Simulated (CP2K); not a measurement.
**B3LYP/cc-pVTZ run of AsH3 (arsine)**

Aim: the vertical ionisation energy of AsH3 (arsine) at B3LYP/cc-pVTZ, from 2 runs. 

Program for the calculation: CP2K 2026.2.

2 further runs of the same task are left out: 2 that didn't finish.

**Measured values to compare with.**

NIST CCCBDB quotes, for the gas: dipole moment 0.2 D.

The runs below are set against these values where they give the same quantity.

### 1 Starting point

AsH3 has 4 atoms, charge 0, and is taken as a singlet. As SMILES, `[AsH3]`. The shape is that of a PBE0-D4/def2-TZVP optimisation.

Bond lengths: As1–H2 1.522 Å, As1–H3 1.522 Å, As1–H4 1.522 Å. Angles: H2–As1–H3 92.0°, H2–As1–H4 92.0°, H3–As1–H4 92.0°.

### 2 The energy at B3LYP/cc-pVTZ

Contents of gas.inp:

```
&GLOBAL
    PROJECT gas
    RUN_TYPE ENERGY
    PRINT_LEVEL MEDIUM
&END
&FORCE_EVAL
    METHOD QUICKSTEP
    &DFT
        BASIS_SET_FILE_NAME ./cc_pvtz.basis
        POTENTIAL_FILE_NAME POTENTIAL
        &QS
            METHOD GAPW
            EPS_DEFAULT 1.0E-10
        &END
        ! real-space grids
        &MGRID
            CUTOFF 280
            REL_CUTOFF 50
            NGRIDS 4
        &END
        &POISSON
            PERIODIC NONE
            POISSON_SOLVER MULTIPOLE
        &END
        &SCF
            SCF_GUESS ATOMIC
            EPS_SCF 1.0E-07
            MAX_SCF 80
            ADDED_MOS 10
            &DIAGONALIZATION
                ALGORITHM STANDARD
            &END
            &MIXING
                METHOD DIRECT_P_MIXING
                ALPHA 0.4
            &END
        &END
        &XC
            &XC_FUNCTIONAL
                &HYB_GGA_XC_B3LYP
                &END
            &END
            &HF
                FRACTION 0.2
                &SCREENING
                    EPS_SCHWARZ 1.0E-10
                &END
                &MEMORY
                    MAX_MEMORY 1050
                &END
            &END
        &END
        ! extra output
        &PRINT
            &MOMENTS
                PERIODIC F
                REFERENCE COM
                MAX_MOMENT 1
            &END
            &MO ON
                ENERGIES T
                OCCUPATION_NUMBERS T
                NDIGITS 6
                &EACH
                    QS_SCF 0
                &END
                ADD_LAST NUMERIC
            &END
            &LOWDIN ON
            &END
            &HIRSHFELD OFF
            &END
        &END
    &END
    ! structure
    &SUBSYS
        ! vacuum box
        &CELL
            ABC 9 8.3 8.8
            PERIODIC NONE
        &END
        &COORD
            As    -0.215800     0.487600    -0.346000
            H      0.349900     0.630300     1.059400
            H     -1.068000    -0.705500     0.061100
            H      0.933900    -0.412500    -0.774500
        &END
        &TOPOLOGY
            &CENTER_COORDINATES
            &END
        &END
        &KIND As
            BASIS_SET cc-pVTZ
            POTENTIAL ALL
            LEBEDEV_GRID 194
            RADIAL_GRID 100
        &END
        &KIND H
            BASIS_SET cc-pVTZ
            POTENTIAL ALL
            LEBEDEV_GRID 194
            RADIAL_GRID 100
        &END
    &END
&END
```

Started as:

```bash
$ OMP_NUM_THREADS=1 cp2k.psmp gas.inp > gas.out
```

Output:

```text
CP2K| version string:                                       CP2K version 2026.2
[...]
 GLOBAL| Method name                                                        CP2K
[...]
 GLOBAL| Run type                                                         ENERGY
[...]
 DFT| Spin restricted Kohn-Sham (RKS) calculation                            RKS
 DFT| Multiplicity                                                             1
[...]
 DFT| Charge                                                                   0
[...]
 FUNCTIONAL| HYB_GGA_XC_B3LYP:
[...]
 QS| Method:                                                                GAPW
[...]
 QS| Density cutoff [a.u.]:                                                140.0
[...]
 QS| Relative density cutoff [a.u.]:                                        25.0
[...]
                             - Atoms:                                          4
[...]
                             - Spherical basis functions:                     85
[...]
 Number of electrons:                                                         36
[...]
     1 P_Mix/Diag. 0.40E+00   83.0     0.85090696     -2237.7922586652 -2.24E+03
[...]
    13 DIIS/Diag.  0.17E-06    1.0     0.00000008     -2237.7534798679  2.27E-12
  *** SCF run converged in    13 steps ***
[...]
  Overlap energy of the core charge distribution:               0.00000844085971
  Self energy of the core charge distribution:               -595.00301464921063
  Core Hamiltonian energy:                                  -1811.55072279334127
  Hartree energy:                                             122.84376246330713
  Exchange-correlation energy:                                -13.33058049882817
  Hartree-Fock Exchange energy:                               -16.47767118843348
[...]
                     Mulliken Population Analysis
 #  Atom  Element  Kind  Atomic population                           Net charge
       1     As       1         32.949443                              0.050557
       2     H        2          1.017221                             -0.017221
       3     H        2          1.016269                             -0.016269
       4     H        2          1.017067                             -0.017067
 # Total charge                             36.000000                 -0.000000
[...]
  Dipole moment [Debye]
    X=  0.1021692E+00 Y= -0.2457323E+00 Z=  0.1695933E+00  Total=      0.3155706
 ENERGY| Total FORCE_EVAL ( QS ) energy [hartree]          -2237.753479867924398
[...]
```

Wall time 96 s (1 thread of Arm Neoverse V2, shared host); peak memory 0.5 GiB.

### 3 The doublet cation

Contents of run.inp:

```
&GLOBAL
 PROJECT run
 RUN_TYPE ENERGY
 PRINT_LEVEL MEDIUM
&END

&FORCE_EVAL
 METHOD Quickstep
 &DFT
  BASIS_SET_FILE_NAME ./cc_pvtz.basis
  POTENTIAL_FILE_NAME POTENTIAL
  CHARGE 1
  MULTIPLICITY 2
  LSD T
  &QS
   METHOD GAPW
   EPS_DEFAULT 1.0E-10
  &END
  &MGRID
   CUTOFF 280
   REL_CUTOFF 50
   NGRIDS 4
  &END
  &POISSON
   PERIODIC NONE
   POISSON_SOLVER MULTIPOLE
  &END
  &SCF
   SCF_GUESS ATOMIC
   EPS_SCF 1.0E-07
   MAX_SCF 100
   ADDED_MOS 3
   &DIAGONALIZATION
    ALGORITHM STANDARD
   &END
   &MIXING
    METHOD DIRECT_P_MIXING
    ALPHA 0.4
   &END
  &END
  &XC
   &XC_FUNCTIONAL
    &HYB_GGA_XC_B3LYP
    &END
   &END
   &HF
    FRACTION 0.2
    &SCREENING
     EPS_SCHWARZ 1.0E-10
     SCREEN_ON_INITIAL_P F
    &END
    &INTERACTION_POTENTIAL
     POTENTIAL_TYPE COULOMB
    &END
    &MEMORY
     MAX_MEMORY 1050
    &END
   &END
  &END
  &PRINT
   &MOMENTS
    PERIODIC F
    REFERENCE COM
    MAX_MOMENT 1
   &END
   &MO ON
    ENERGIES T
    OCCUPATION_NUMBERS T
    NDIGITS 6
    &EACH
     QS_SCF 0
    &END
    ADD_LAST NUMERIC
   &END
   &LOWDIN ON
   &END
   &HIRSHFELD OFF
   &END
   &MO_MOLDEN ON
    NDIGITS 8
   &END
  &END
 &END
 &SUBSYS
  &CELL
   ABC [angstrom] 9 8.3 8.8
   PERIODIC NONE
  &END
  &COORD
   As     4.351250     4.675200     3.911550
   H      4.916950     4.817900     5.316950
   H      3.499050     3.482100     4.318650
   H      5.500950     3.775100     3.483050
  &END
  &KIND As
   BASIS_SET cc-pVTZ
   POTENTIAL ALL
   LEBEDEV_GRID 194
   RADIAL_GRID 100
  &END
  &KIND H
   BASIS_SET cc-pVTZ
   POTENTIAL ALL
   LEBEDEV_GRID 194
   RADIAL_GRID 100
  &END
 &END
&END
```

Started as:

```bash
$ OMP_NUM_THREADS=1 cp2k.psmp -i run.inp > run.out 2>&1
```

Output:

```text
CP2K| version string:                                       CP2K version 2026.2
[...]
 GLOBAL| Method name                                                        CP2K
[...]
 GLOBAL| Run type                                                         ENERGY
[...]
 DFT| Spin unrestricted (spin-polarized) Kohn-Sham calculation               UKS
 DFT| Multiplicity                                                             2
[...]
 DFT| Charge                                                                   1
[...]
 FUNCTIONAL| HYB_GGA_XC_B3LYP:
[...]
 QS| Method:                                                                GAPW
[...]
 QS| Density cutoff [a.u.]:                                                140.0
[...]
 QS| Relative density cutoff [a.u.]:                                        25.0
[...]
                             - Atoms:                                          4
[...]
                             - Spherical basis functions:                     85
[...]
 Number of electrons:                                                         18
[...]
     1 P_Mix/Diag. 0.40E+00   81.9     0.49808968     -2200.5460359821 -2.20E+03
[...]
    16 DIIS/Diag.  0.33E-07    1.7     0.00000007     -2237.3670059943 -3.18E-12
  *** SCF run converged in    16 steps ***
[...]
  Overlap energy of the core charge distribution:               0.00000844085971
  Self energy of the core charge distribution:               -595.00301464921063
  Core Hamiltonian energy:                                  -1811.79915495413957
  Hartree energy:                                             123.18335101194512
  Exchange-correlation energy:                                -13.08406371368305
  Hartree-Fock Exchange energy:                               -16.42822706277388
[...]
  Ideal and single determinant S**2 :                    0.750000       0.751605
[...]
                     Mulliken Population Analysis
 #  Atom  Element  Kind  Atomic population (alpha,beta) Net charge  Spin moment
       1     As       1        16.605046    15.814118     0.580836     0.790928
       2     H        2         0.465132     0.394732     0.140136     0.070400
       3     H        2         0.464977     0.395947     0.139076     0.069030
       4     H        2         0.464845     0.395203     0.139952     0.069642
 # Total charge and spin       18.000000    17.000000     1.000000     1.000000
[...]
  Dipole moment [Debye]
    X=  0.2149186E+00 Y= -0.4960755E+00 Z=  0.3509985E+00  Total=      0.6445780
 ENERGY| Total FORCE_EVAL ( QS ) energy [hartree]          -2237.367005994329247
[...]
```

It took 1.8 min on 1 thread of Arm Neoverse V2, shared host; peak memory 0.59 GiB.

### 4 Summary of results

At B3LYP/cc-pVTZ:

| quantity | value |
| --- | --- |
| singlet AsH3: total energy | -2237.75348 Eh |
| singlet AsH3: dipole moment | 0.32 D |
| singlet AsH3: HOMO energy | -7.62 eV |
| singlet AsH3: LUMO energy | 0.34 eV |
| singlet AsH3: HOMO–LUMO gap | 7.96 eV |
| doublet cation: total energy | -2237.36701 Eh |
| doublet cation: HOMO energy (highest over α and β) | -16.66 eV |
| doublet cation: LUMO energy (lowest over α and β) | -13.43 eV |
| doublet cation: ⟨S²⟩ | 0.752 |
| vertical ionisation energy (to the doublet cation) | 10.516 eV |

In words: Removing an electron at fixed nuclei costs 10.52 eV (1015 kJ/mol). The negative HOMO energy of the first species, 7.62 eV, lies 2.89 eV below that difference. At B3LYP/cc-pVTZ: Experiment gives 0.20 D for the dipole moment (NIST CCCBDB), so the computed value is 0.12 D (58 %) too high.
